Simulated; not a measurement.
## MoPd: the effect of functional

Crystal: MoPd.

```xyz
2
Lattice="1.4149 0.8169 4.7359 -1.4149 0.8169 4.7359 0.0000 -1.6338 4.7359" Properties=species:S:1:pos:R:3 pbc="T T T"
Pd    0.0000    0.0000    7.1038
Mo    0.0000    0.0000    0.0000
```

The cell comes from a database or a generator and needn't be the stable form of this composition.

The cell isn't the ideal one: volume scaled by 1.06.

Alike in all runs:

* Program: an electronic-structure code
* Task: single point
* Potentials or basis: all-electron LAPW, scalar-relativistic
* Cutoff: 250 eV (chosen from the basis error)
* Basis error allowed: 0.001 eV/atom
* k mesh: 11 × 11 × 11
* Occupations: fermi-dirac, width 0.05 eV
* Spin: no spin polarisation

```tsv
functional	pressure (GPa)
LDA	-24.4
PBEsol	-20.0
r2SCAN	?
```

**Question.** What does the run with functional r2SCAN give?

**Answer.** Pressure -16.2 GPa.

Wall time of the runs with 2 atoms in the input: PBEsol single point, 70 s; LDA single point, 78 s; r2SCAN single point, 79 s. They ran on one thread of Arm Neoverse V1. Each time covers all that its run computed. The hosts were shared, so the times are rough. The program was a development build.
